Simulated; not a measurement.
# Ga2Cu: squeezing one contact, part 2 of 2

How do energy and force answer when the Ga1–Ga2 bond of Ga2Cu is squeezed or stretched? The runs shown use LAPW and crystal datasets. Companion runs by PAW are cited. Its runs: the reference run (LAPW); shortest bond scaled by 1 (crystal datasets); shortest bond scaled by 1.1 (LAPW); shortest bond scaled by 0.76 (LAPW); shortest bond scaled by 0.7 (LAPW and crystal datasets).

DFT PBE; a database cell (COD). «Crystal datasets» are all-electron PAW datasets made for this crystal. Earlier steps stand in the parts before.

### 7 Shortest bond scaled by 0.7, crystal datasets

Input file input.yaml:

```yaml
crystal:
  lattice:
    - [2.83, 0.0, 0.0]
    - [0.0, 2.83, 0.0]
    - [0.0, 0.0, 5.839]
  atoms:
    - { symbol: Ga, position: [0.5, 0.5, 0.3565] }
    - { symbol: Ga, position: [0.5, 0.5, 0.6435] }
    - { symbol: Cu, position: [0.0, 0.0, 0.0] }
kpoints:
  mp_grid: { grid: [11, 11, 5] }
scf:
  occupations: { method: fermi_dirac, width: 0.05 }
hamiltonian:
  xc: pbe
  pseudopotentials: { kind: all_electron, datasets: crystal }
output:
  forces: true
  stress: true
  eigenvalues: true
  efg: { contact_densities: true }
```

Run with:

```sh
$ dft run input.yaml --threads 1 --pin off --max-ram 3072MiB --backend cpu --events-out ev --progress --plain --runs-dir out
```

The log of the run:

```text
hamiltonian.pseudopotentials.datasets: crystal makes datasets for this crystal and solves the spheres of its atoms anew in each pass: cutoff 740.0 eV, the density's 2960.0 eV; for an error of 0.50 meV an atom under PBE, 1.5 meV for the cell; an energy difference from a run of another recipe may be off by several times the error for the cell, under r2SCAN by more, where some 0.1 meV an atom stays at smaller errors; Cu in spheres of 1.376 Å, 11 of its electrons in bands; Ga in spheres of 0.836 Å, 13 of its electrons in bands, 8 on its site; only band paths and densities of states list, in semicore columns, the levels of the semicore shells that are solved separately: 3s of Ga, 3p of Ga
band count auto-derived: 24 (N_el = 37.0; filled up to band 19; 23 by the electrons, moments and atoms)
Engine: dft
Pseudopotentials: kind: all_electron
Pseudopotential: Ga, paw, valence charge 21, recommended cutoff 740 eV (normal), Koelling and Harmon's equation, gaussian nucleus
Pseudopotential: Cu, paw, valence charge 11, recommended cutoff 740 eV (normal), Koelling and Harmon's equation, gaussian nucleus
Functional definition: PBE
  parameter kappa = 0.804
  parameter beta = 0.06672455060314922
  exchange = pbe_x(kappa = kappa, mu = beta*pi^2/3)
  correlation = pbe_c(beta = beta)
Crystal: 3 atoms, lattice volume = 46.764 Å³
Basis set: ecut = 740 eV, 2121 PW (Γ), exchange–correlation on 54×54×108 points (8 copies of the dense FFT grid, shifted against one another)
Bands: 24, of which v1, the nominal top of the filled ones, is band 19 counted from 1 (18 counted from 0)
Symmetry: 16 space group operations
Space group: P4/mmm (ITA 123), of the structure as read, at distance tolerance 3.6e-5 Å
k-points: 63 of 605
Non-local potential: Ga, projectors of the file, l = 0: 1, l = 1: 1, l = 2: 2
Non-local potential: Cu, projectors of the file, l = 0: 1, l = 1: 1, l = 2: 2
PAW form: soft (Blöchl's): semilocal exchange-correlation on the pseudo side does not see the compensation charge
PAW one-centre angular grid: Ga, 590 points (default); XC on its mesh's 1751 points in the sphere
PAW one-centre angular grid: Cu, 590 points (default); XC on its mesh's 1925 points in the sphere
Initial density: superposition of atomic densities (neutral atoms: chi_scale 0, normalization atom)
Initial wavefunctions: pseudopotential atomic-orbital guess
Functional: x = pbe(κ = 0.804, μ = 0.2195149727645171), c = pbe(β = 0.06672455060314922)
iter 1 solved again at ethr=4.03e-2 eV; its pass at ethr=1.00e-1 eV (dr2=1.49e1 eV) is discarded
SCF iter   1: F=—  HF=-150829.698191 eV  |F-HF|=—  |Δ(HF+E_count)|=         —  Δρ=1.48e-1  dr2=1.53e1  ethr=4.03e-2  ⟨swp⟩=2.2  Hψ=7734  notcnv=1
preconditioner: auto → Kerker (q_TF=auto, 2.624 Å⁻¹)  [metal: Δε(μ)=0.062 eV  Ē_g=14.988 eV  σ=0.050 eV  W_gap=0.29  n_scr=16 (ndim 8)  ℏωp=33.0 eV  f_vac=0.000  D(μ)=1.18/eV (n_scr^D=2)]
SCF iter   2: F=—  HF=-150830.393948 eV  |F-HF|=—  |Δ(HF+E_count)|=   6.96e-1  Δρ=8.34e-2  dr2=3.43e0  ethr=4.03e-2  ⟨swp⟩=3.3  Hψ=3720  notcnv=0  defer=1
iter 3 solved again at ethr=8.20e-4 eV; its pass at ethr=9.27e-3 eV (dr2=3.03e-1 eV) is discarded
SCF iter   3: F=—  HF=-150827.859295 eV  |F-HF|=—  |Δ(HF+E_count)|=    2.53e0  Δρ=2.28e-2  dr2=3.02e-1  ethr=8.20e-4  ⟨swp⟩=2.2  Hψ=6628  notcnv=0  defer=1
SCF iter   4: F=—  HF=-150827.779598 eV  |F-HF|=—  |Δ(HF+E_count)|=   7.97e-2  Δρ=2.24e-2  dr2=4.01e-1  ethr=8.15e-4  ⟨swp⟩=3.6  Hψ=3920  notcnv=0  defer=1
SCF iter   5: F=—  HF=-150827.715048 eV  |F-HF|=—  |Δ(HF+E_count)|=   6.46e-2  Δρ=5.02e-3  dr2=3.05e-2  ethr=8.15e-4  ⟨swp⟩=2.8  Hψ=3658  notcnv=0  defer=3
SCF iter   6: F=—  HF=-150827.713406 eV  |F-HF|=—  |Δ(HF+E_count)|=   1.64e-3  Δρ=3.60e-3  dr2=6.98e-3  ethr=8.25e-5  ⟨swp⟩=3.4  Hψ=3263  notcnv=0  defer=9
SCF iter   7: F=—  HF=-150827.713903 eV  |F-HF|=—  |Δ(HF+E_count)|=   4.96e-4  Δρ=6.58e-4  dr2=9.49e-4  ethr=1.89e-5  ⟨swp⟩=3.1  Hψ=3201  notcnv=0  defer=6
SCF iter   8: F=—  HF=-150827.713800 eV  |F-HF|=—  |Δ(HF+E_count)|=   1.03e-4  Δρ=4.09e-4  dr2=3.10e-4  ethr=2.57e-6  ⟨swp⟩=2.5  Hψ=3318  notcnv=0  defer=5
SCF iter   9: F=—  HF=-150827.713750 eV  |F-HF|=—  |Δ(HF+E_count)|=   4.99e-5  Δρ=2.71e-4  dr2=5.41e-5  ethr=8.39e-7  ⟨swp⟩=2.9  Hψ=2860  notcnv=0  defer=2
SCF iter  10: F=—  HF=-150827.713745 eV  |F-HF|=—  |Δ(HF+E_count)|=   5.23e-6  Δρ=1.13e-4  dr2=7.97e-6  ethr=1.46e-7  ⟨swp⟩=2.8  Hψ=2770  notcnv=0  defer=2
SCF iter  11: F=—  HF=-150827.713744 eV  |F-HF|=—  |Δ(HF+E_count)|=   8.27e-7  Δρ=2.80e-5  dr2=5.08e-7  ethr=2.15e-8  ⟨swp⟩=3.5  Hψ=2976  notcnv=0  defer=1
SCF iter  12: F=-150827.713744 eV  HF=-150827.713744 eV  |F-HF|=3.20e-9  |Δ(HF+E_count)|=   4.22e-8  Δρ=3.31e-6  dr2=6.91e-9  ethr=1.37e-9  ⟨swp⟩=3.6  Hψ=3053  notcnv=0  defer=1
SCF 1 converged in 12 iterations: F = -150827.713744 eV  dr2 = 6.91e-9
  Residual-converged pass: ⟨swp⟩=4.6  Hψ=4413  notcnv=0  max |occ|·‖R‖ = 6.2e-6 eV (tolerance 6.5e-6 eV)  dr2=8.01e-9  dr2_onsite=4.37e-9  max |Δocc| = 2.6e-9
SCF converged after 12 iterations
Free energy (F): -150827.713744 eV
Harris-Foulkes:  -150827.713744 eV  (|F-HF|=3.20e-9)
Internal energy: -150827.705340 eV  (E = F + TS)
E sigma→0 (E₀):  -150827.709542 eV
Entropy (-TS):   -0.008405 eV (-2.802 meV/atom)
Past the cutoff: the bands carry plane waves up to 1.75 times it, of which those up to 1.5 times it add -0.000236 eV an atom, each by itself; the spheres take 0.000407 eV an atom off the energy for waves past 1.75 times it
By the cutoff:   a pressure is off by up to 0.010 GPa (1.2 times the spheres' own share and the shells' term, over an atom's volume, and 0.004 GPa: a bound that held against runs at twice the plane waves)
Past the cutoffs: a stress includes 0.0027 GPa for waves and charges beyond them, in addition to the slope of what the spheres take
In the spheres:  the bands' charges fall short by 2.5e-6 e at most (sound up to 1e-3), those of shells solved beside the bands by 1.1e-7 e (sound up to 5e-4)
Fermi energy:    13.870966 eV
--- Per-component energies (eV) ---
  The terms above E_closure are by the made datasets' own strengths, without shells solved beside the bands.
--- Forces (eV/Å), atoms counted from 1 ---
  atom   1  Ga     0.00000000     0.00000000   -26.33497434
  atom   2  Ga    -0.00000000     0.00000000    26.33497434
  atom   3  Cu    -0.00000000     0.00000000     0.00000000
  max |Σ_I F_I| component: 3.45e-31 eV/Å
--- Stress (GPa, compression-positive) ---
       -3.224509       0.000000       0.000000
        0.000000      -3.224509       0.000000
        0.000000       0.000000     133.712249
  P = ⅓ Tr σ = 42.4211 GPa (424.211 kbar)
  It holds what live shells' own plane waves past their cutoff add
--- PAW observables at the nuclei: V_zz in 10²¹ V/m², potentials from the cell's mean, atoms counted from 1 ---
  atom   1  Ga V_zz =    -9.208677   η = 0.0000   by run symmetry: allowed
            electrostatic potential = -4134.399844 V   contact ρ = 187517.058339 e/Å³
  atom   2  Ga V_zz =    -9.208677   η = 0.0000   by run symmetry: allowed
            electrostatic potential = -4134.399844 V   contact ρ = 187517.058339 e/Å³
  atom   3  Cu V_zz =    +0.728928   η = 0.0000   by run symmetry: allowed
            electrostatic potential = -3758.785634 V   contact ρ = 147624.224139 e/Å³
--- Band table (eV; the first three rows and the last of 63) ---
  k-point 0: bands = ["-4.2973", "-3.2145", "-3.2145", "-2.4157", "-1.9804", "-1.9388", "-1.6399", "-1.2444", "-1.2444", "-1.1116", "1.7264", "7.2587", "7.9078", "10.5261", "10.9801", "11.3730", "11.3730", "11.6712", "19.5722", "19.5722", "20.9023"]
  k-point 1: bands = ["-4.2944", "-3.2144", "-3.2144", "-2.4155", "-1.9804", "-1.9391", "-1.6400", "-1.2445", "-1.2445", "-1.1136", "1.7965", "6.1670", "9.3030", "10.5262", "11.0710", "11.3686", "11.3686", "11.6712", "18.2912", "19.6953", "19.6953"]
  k-point 2: bands = ["-4.2897", "-3.2142", "-3.2142", "-2.4151", "-1.9803", "-1.9395", "-1.6400", "-1.2448", "-1.2448", "-1.1167", "1.9261", "5.3698", "10.4075", "10.5263", "11.3615", "11.3615", "11.6713", "11.7971", "15.7793", "19.9296", "19.9296"]
  k-point 62: bands = ["-4.2497", "-3.3976", "-3.3965", "-2.3032", "-1.8706", "-1.8454", "-1.5571", "-1.3273", "-1.3255", "-0.8312", "8.8154", "10.0041", "10.2421", "10.5743", "11.2259", "11.8846", "12.3486", "12.3871", "13.8292", "14.9430", "16.1090"]
```

It took 36 s on 1 thread of Arm Neoverse V1, shared host; peak memory 0.95 GiB.

Result: pressure 42.42 GPa; no gap; largest force 26.335 eV/Å; Vzz Ga1 -9.21 (η = 0.00), Cu3 0.73 (η = 0.00) (10²¹ V/m²).

### 8 Side by side

The PAW rows are taken from companion runs at the same settings.

Force along the bond: half the difference of the two atoms' forces, positive where it pushes them apart.

| method | length (Å) | F from the given length (eV/cell) | force along the bond (eV/Å) | pressure (GPa) | largest force (eV/Å) |
| --- | --- | --- | --- | --- | --- |
| LAPW | 1.676 | 6.451 | 26.334 | 42.42 | 26.334 |
| LAPW | 1.819 | 3.519 | 15.468 | 24.22 | 15.468 |
| LAPW | 2.394 | 0.000 | 1.010 | 1.49 | 1.010 |
| LAPW | 2.633 | -0.016 | -0.737 | 3.01 | 0.737 |
| PAW | 1.676 | 6.441 | 26.343 | 42.40 | 26.343 |
| PAW | 1.819 | 3.518 | 15.405 | 24.06 | 15.405 |
| PAW | 2.394 | 0.000 | 1.011 | 1.46 | 1.011 |
| PAW | 2.633 | -0.016 | -0.737 | 2.98 | 0.737 |
| crystal datasets | 1.676 | – | 26.335 | 42.42 | 26.335 |
| crystal datasets | 2.394 | – | 1.010 | 1.49 | 1.010 |

### 9 Summary of results

What follows sums up all 2 parts.

| quantity | value |
| --- | --- |
| force along the bond, positive apart, at 1.676 Å (LAPW) | 26.33 eV/Å |
| force along the bond, positive apart, at 1.676 Å (PAW) | 26.34 eV/Å |
| force along the bond, positive apart, at 1.676 Å (crystal datasets) | 26.33 eV/Å |
| length at zero force (straight line) | 2.53 Å |

At 1.68 Å the force along the bond is 26.33 eV/Å by LAPW, and the energy stands 6.45 eV over the given length. A straight line between 2.39 and 2.63 Å puts zero force near 2.53 Å, a rough figure over so wide a step. PAW's force differs from LAPW's by at most 63 meV/Å, at 1.82 Å.
